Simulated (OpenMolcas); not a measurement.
# Os⁴⁺ among point charges: CASSCF and CASPT2 levels and susceptibility, part 2 of 2

Aim: the splitting of the states of Os⁴⁺ in the field of 2 point charges, its lowest levels with spin-orbit coupling and its magnetic susceptibility.

OpenMolcas 26.06; ANO-RCC-VDZP, DKH2, active space 4 electrons in 5 orbitals (5d), orbitals: per spin and parity. Surroundings: 2 point charges of -2 e arranged as a linear pair (D∞h), 1.98 Å from the ion.

### Step 7. CASPT2: IPEA 0.25, imaginary shift 0.1 (closed shells correlated: 5s 5p)

Input file a.inp:

```
>>> COPY JOB001 $Project.JobIph
&CASPT2
Multistate=5 1 2 3 4 5
NoMult
Frozen=14 16
IPEA=0.25
Imaginary=0.1
MaxIter=60
WThr=0.0 0.3 0.05
PrWF=0.5
NoMix
>>> COPY JOB002 $Project.JobIph
&CASPT2
Multistate=45 1 2 3 4 5 6 7 8 9 10 11 12 13 14 15 16 17 18 19 20 21 22
23 24 25 26 27 28 29 30 31 32 33 34 35 36 37 38 39 40 41 42 43 44 45
NoMult
Frozen=14 16
IPEA=0.25
Imaginary=0.1
MaxIter=60
WThr=0.0 0.3 0.05
PrWF=0.5
NoMix
>>> COPY JOB003 $Project.JobIph
&CASPT2
Multistate=50 1 2 3 4 5 6 7 8 9 10 11 12 13 14 15 16 17 18 19 20 21 22
23 24 25 26 27 28 29 30 31 32 33 34 35 36 37 38 39 40 41 42 43 44 45 46
47 48 49 50
NoMult
Frozen=14 16
IPEA=0.25
Imaginary=0.1
MaxIter=60
WThr=0.0 0.3 0.05
PrWF=0.5
NoMix
```

The log of the run:

```text
Orbital specifications:
      -----------------------

      Symmetry species                           1   2
                                                ag  au
      Frozen orbitals                           14  16
      Inactive orbitals                          1   3
      Active orbitals                            5   0
      Secondary orbitals                        16  13
      Deleted orbitals                           0   0
      Number of basis functions                 36  32
Type of calculation                        SS-CASPT2
      Fock operator                              state-specific
      IPEA shift                                 0.25
      Real shift                                 0.00
      Imaginary shift                            0.10
      The input orbitals will be transformed to quasi-canonical
Reference energy:      -17238.6332700604
      E2 (Non-variational):      -0.1848221047
      Shift correction:          -0.0000602839
      E2 (Variational):          -0.1848823886
      Total energy:          -17238.8181524490
      Residual norm:              0.0000000557
      Reference weight:           0.96936
      Contributions to the CASPT2 correlation energy
      Active & Virtual Only:         -0.0212896780
      One Inactive Excited:          -0.0903553318
      Two Inactive Excited:          -0.0731770949
Reference energy:      -17238.6061051481
      E2 (Non-variational):      -0.1875552196
      Shift correction:          -0.0000713765
      E2 (Variational):          -0.1876265961
      Total energy:          -17238.7937317442
      Residual norm:              0.0000002128
      Reference weight:           0.96810
      Contributions to the CASPT2 correlation energy
      Active & Virtual Only:         -0.0218243033
      One Inactive Excited:          -0.0911445011
      Two Inactive Excited:          -0.0745864152
::    CASPT2 Root  1     Total energy: -17238.81815245
::    CASPT2 Root  2     Total energy: -17238.79373174
::    CASPT2 Root  3     Total energy: -17238.79373174
::    CASPT2 Root  4     Total energy: -17238.72601927
::    CASPT2 Root  5     Total energy: -17238.72604063
Orbital specifications:
      -----------------------

      Symmetry species                           1   2
                                                ag  au
      Frozen orbitals                           14  16
      Inactive orbitals                          1   3
      Active orbitals                            5   0
      Secondary orbitals                        16  13
      Deleted orbitals                           0   0
      Number of basis functions                 36  32
Type of calculation                        SS-CASPT2
      Fock operator                              state-specific
      IPEA shift                                 0.25
      Real shift                                 0.00
      Imaginary shift                            0.10
      The input orbitals will be transformed to quasi-canonical
Reference energy:      -17238.5707281686
      E2 (Non-variational):      -0.1915699474
      Shift correction:          -0.0000713721
      E2 (Variational):          -0.1916413195
      Total energy:          -17238.7623694881
      Residual norm:              0.0000000488
      Reference weight:           0.96740
      Contributions to the CASPT2 correlation energy
      Active & Virtual Only:         -0.0248195238
      One Inactive Excited:          -0.0926985378
      Two Inactive Excited:          -0.0740518859
Reference energy:      -17238.5707281685
      E2 (Non-variational):      -0.1915699472
      Shift correction:          -0.0000713721
      E2 (Variational):          -0.1916413193
      Total energy:          -17238.7623694878
      Residual norm:              0.0000000488
      Reference weight:           0.96740
      Contributions to the CASPT2 correlation energy
      Active & Virtual Only:         -0.0248195236
      One Inactive Excited:          -0.0926985377
      Two Inactive Excited:          -0.0740518859
::    CASPT2 Root  1     Total energy: -17238.76236949
::    CASPT2 Root  2     Total energy: -17238.76236949
::    CASPT2 Root  3     Total energy: -17238.76025153
::    CASPT2 Root  4     Total energy: -17238.76025153
::    CASPT2 Root  5     Total energy: -17238.74640315
::    CASPT2 Root  6     Total energy: -17238.74640123
::    CASPT2 Root  7     Total energy: -17238.73696420
::    CASPT2 Root  8     Total energy: -17238.73696313
::    CASPT2 Root  9     Total energy: -17238.73052659
::    CASPT2 Root 10     Total energy: -17238.72490784
::    CASPT2 Root 11     Total energy: -17238.72472299
::    CASPT2 Root 12     Total energy: -17238.71754341
::    CASPT2 Root 13     Total energy: -17238.71307485
::    CASPT2 Root 14     Total energy: -17238.71307538
::    CASPT2 Root 15     Total energy: -17238.71391186
::    CASPT2 Root 16     Total energy: -17238.71391185
::    CASPT2 Root 17     Total energy: -17238.69843891
::    CASPT2 Root 18     Total energy: -17238.69703574
::    CASPT2 Root 19     Total energy: -17238.69703574
::    CASPT2 Root 20     Total energy: -17238.69184099
::    CASPT2 Root 21     Total energy: -17238.69184099
::    CASPT2 Root 22     Total energy: -17238.67494091
::    CASPT2 Root 23     Total energy: -17238.66788526
::    CASPT2 Root 24     Total energy: -17238.66788526
::    CASPT2 Root 25     Total energy: -17238.65033987
::    CASPT2 Root 26     Total energy: -17238.65033892
::    CASPT2 Root 27     Total energy: -17238.65135995
::    CASPT2 Root 28     Total energy: -17238.65138616
::    CASPT2 Root 29     Total energy: -17238.65423774
::    CASPT2 Root 30     Total energy: -17238.65423774
Orbital specifications:
      -----------------------

      Symmetry species                           1   2
                                                ag  au
      Frozen orbitals                           14  16
      Inactive orbitals                          1   3
      Active orbitals                            5   0
      Secondary orbitals                        16  13
      Deleted orbitals                           0   0
      Number of basis functions                 36  32
Type of calculation                        SS-CASPT2
      Fock operator                              state-specific
      IPEA shift                                 0.25
      Real shift                                 0.00
      Imaginary shift                            0.10
      The input orbitals will be transformed to quasi-canonical
Reference energy:      -17238.5363632686
      E2 (Non-variational):      -0.1978125370
      Shift correction:          -0.0000721114
      E2 (Variational):          -0.1978846484
      Total energy:          -17238.7342479170
      Residual norm:              0.0000008162
      Reference weight:           0.96619
      Contributions to the CASPT2 correlation energy
      Active & Virtual Only:         -0.0283037986
      One Inactive Excited:          -0.0916516968
      Two Inactive Excited:          -0.0778570416
Reference energy:      -17238.5242368665
      E2 (Non-variational):      -0.1980923219
      Shift correction:          -0.0000916331
      E2 (Variational):          -0.1981839550
      Total energy:          -17238.7224208215
      Residual norm:              0.0000000711
      Reference weight:           0.96501
      Contributions to the CASPT2 correlation energy
      Active & Virtual Only:         -0.0303685235
      One Inactive Excited:          -0.0880867205
      Two Inactive Excited:          -0.0796370779
::    CASPT2 Root  1     Total energy: -17238.73424792
::    CASPT2 Root  2     Total energy: -17238.72242082
::    CASPT2 Root  3     Total energy: -17238.72242777
::    CASPT2 Root  4     Total energy: -17238.71234348
::    CASPT2 Root  5     Total energy: -17238.71234348
::    CASPT2 Root  6     Total energy: -17238.70392665
::    CASPT2 Root  7     Total energy: -17238.70392665
::    CASPT2 Root  8     Total energy: -17238.68838986
::    CASPT2 Root  9     Total energy: -17238.68838919
::    CASPT2 Root 10     Total energy: -17238.68868785
::    CASPT2 Root 11     Total energy: -17238.68153289
::    CASPT2 Root 12     Total energy: -17238.68153316
::    CASPT2 Root 13     Total energy: -17238.66947600
::    CASPT2 Root 14     Total energy: -17238.66947750
::    CASPT2 Root 15     Total energy: -17238.68683820
::    CASPT2 Root 16     Total energy: -17238.68690888
::    CASPT2 Root 17     Total energy: -17238.66774474
::    CASPT2 Root 18     Total energy: -17238.66775560
::    CASPT2 Root 19     Total energy: -17238.66674573
::    CASPT2 Root 20     Total energy: -17238.66673885
::    CASPT2 Root 21     Total energy: -17238.65388857
::    CASPT2 Root 22     Total energy: -17238.65388857
::    CASPT2 Root 23     Total energy: -17238.64478955
::    CASPT2 Root 24     Total energy: -17238.64178653
::    CASPT2 Root 25     Total energy: -17238.64178479
::    CASPT2 Root 26     Total energy: -17238.62205730
::    CASPT2 Root 27     Total energy: -17238.62205814
::    CASPT2 Root 28     Total energy: -17238.62663036
::    CASPT2 Root 29     Total energy: -17238.62663038
::    CASPT2 Root 30     Total energy: -17238.60343582
```

This run: 11 s of run time, 1 thread, shared host.

SS-CASPT2: lowest energy less the reference's lowest, -0.1849 hartree; reference weights 0.932 to 0.969.

Spin-free states, with their symmetry labels:

| state | degeneracy | E (cm-1) | free-ion L (%) |
| --- | --- | --- | --- |
| 5Sigma | 1 | 0 | D (100) |
| 5Pi | 2 | 5360 | D (100) |
| 3Phi | 2 | 12243 | H (40) |
| 3Pi | 2 | 12708 | D (36) |
| 3Delta | 2 | 15747 | G (39) |
| 3Gamma | 2 | 17819 | H (65) |
| 1Sigma | 1 | 18415 | G (59) |
| 3Sigma | 1 | 19232 | P (55) |
| 5Delta | 2 | 20219 | D (100) |
| 3Delta | 2 | 20485 | F (59) |
| 1Phi | 2 | 21010 | F (69) |
| 3Sigma | 1 | 22081 | G (64) |
| 3Pi | 2 | 22878 | H (44) |
| 3H | 2 | 23062 | H (100) |
| 1Pi | 2 | 23222 | G (72) |
| 1I | 2 | 25070 | I (100) |
| 3Sigma | 1 | 26274 | H (90) |
| 3Phi | 2 | 26582 | F (81) |
| 3Pi | 2 | 27722 | P (45) |
| 1Sigma | 1 | 28414 | S (48) |
| 1Delta | 2 | 28480 | G (70) |
| 1Delta | 2 | 28812 | D (63) |
| 1H | 2 | 29984 | I (100) |
| 3Sigma | 1 | 31431 | F (54) |

With spin-orbit coupling:

```csv
E (cm-1),Degeneracy,2S+1,g
0,1,5,
2450,2,5,0.00 0.00 3.93
4210,2,5,0.00 0.00 7.28
9200,2,3,0.00 0.00 7.87
9280,1,5,
10000,2,5,0.00 0.00 4.67
10810,1,5,
11080,2,5,0.00 0.00 5.74
11360,2,5,0.00 0.00 2.95
14660,2,3,0.00 0.00 5.60
15420,2,5,0.00 0.00 7.97
17080,1,3,
17420,2,3,0.00 0.00 9.26
18040,2,3,0.00 0.00 2.12
19530,2,3,0.00 0.00 3.05
19960,2,3,0.00 0.00 8.86
20350,1,5,
21700,1,1,
22350,2,3,0.00 0.00 7.36
22950,2,3,0.00 0.00 4.15
23130,2,3,0.00 0.00 1.58
23510,1,5,
23950,2,5,0.00 0.00 1.39
24180,2,3,0.00 0.00 11.63
```

Powder χT (cm³ K/mol): 0.00 at 2 K, 0.00 at 5 K, 0.01 at 10 K, 0.01 at 20 K, 0.03 at 50 K, 0.05 at 100 K, 0.08 at 150 K, 0.11 at 200 K, 0.13 at 250 K, 0.16 at 300 K.

### Step 8. The methods side by side

A. CASSCF
B. SS-CASPT2, IPEA 0.25, imaginary shift 0.1 (closed shells correlated: 5s 5p)

| method | ground state | first state of that spin (cm-1) | first gap with spin-orbit (cm-1) | χT at 300 K |
| --- | --- | --- | --- | --- |
| A | 5Sigma | 5Pi 5962 | 2106.8 | 0.20 |
| B | 5Sigma | 5Pi 5360 | 2454.7 | 0.16 |

### Step 9. Summary of results

What follows sums up all 2 parts.

| quantity | value |
| --- | --- |
| method | SS-CASPT2, IPEA 0.25, imaginary shift 0.1 (closed shells correlated: 5s 5p) |
| spin-free ground state | 5Sigma, 1-fold in its orbital part |
| first state of the same spin within the active space | 5Pi at 5360 cm⁻¹ |
| lowest level | 1-fold |
| next level | 2454.7 cm⁻¹ |
| χT at 300 K | 0.16 cm³ K/mol |
| effective moment at 300 K | 1.14 μB |

Cost by method:

| method | time of its own steps | time with the reference |
| --- | --- | --- |
| A. CASSCF | 24 s | 24 s |
| B. SS-CASPT2, IPEA 0.25, imaginary shift 0.1, +5s 5p | 11 s | 35 s |

Times are of one thread on a shared host.

What this shows: The spin-free ground state (5Sigma) comes to 100 % from free-ion D terms and keeps the highest spin of the shell. χT at 300 K is 0.16, against 3.01 cm³ K/mol for the spin alone, so spin-orbit coupling lowers it. An active space of the d shell alone favours high spin; real ions in strong fields can be low spin. CASPT2 does not keep the components of a term degenerate, and the means are used. The field of point charges can differ much from that of real complexes. With metal d orbitals alone active, the gaps between spin states are rough; where two lie within a few thousand cm-1, their order is open. Point charges carry no covalency, so the field is a model and not that of real ligands.

Time and hardware: of two timed runs behind this, the shorter needed 11 s of wall time and the longer 24 s, on one thread (processor not recorded).
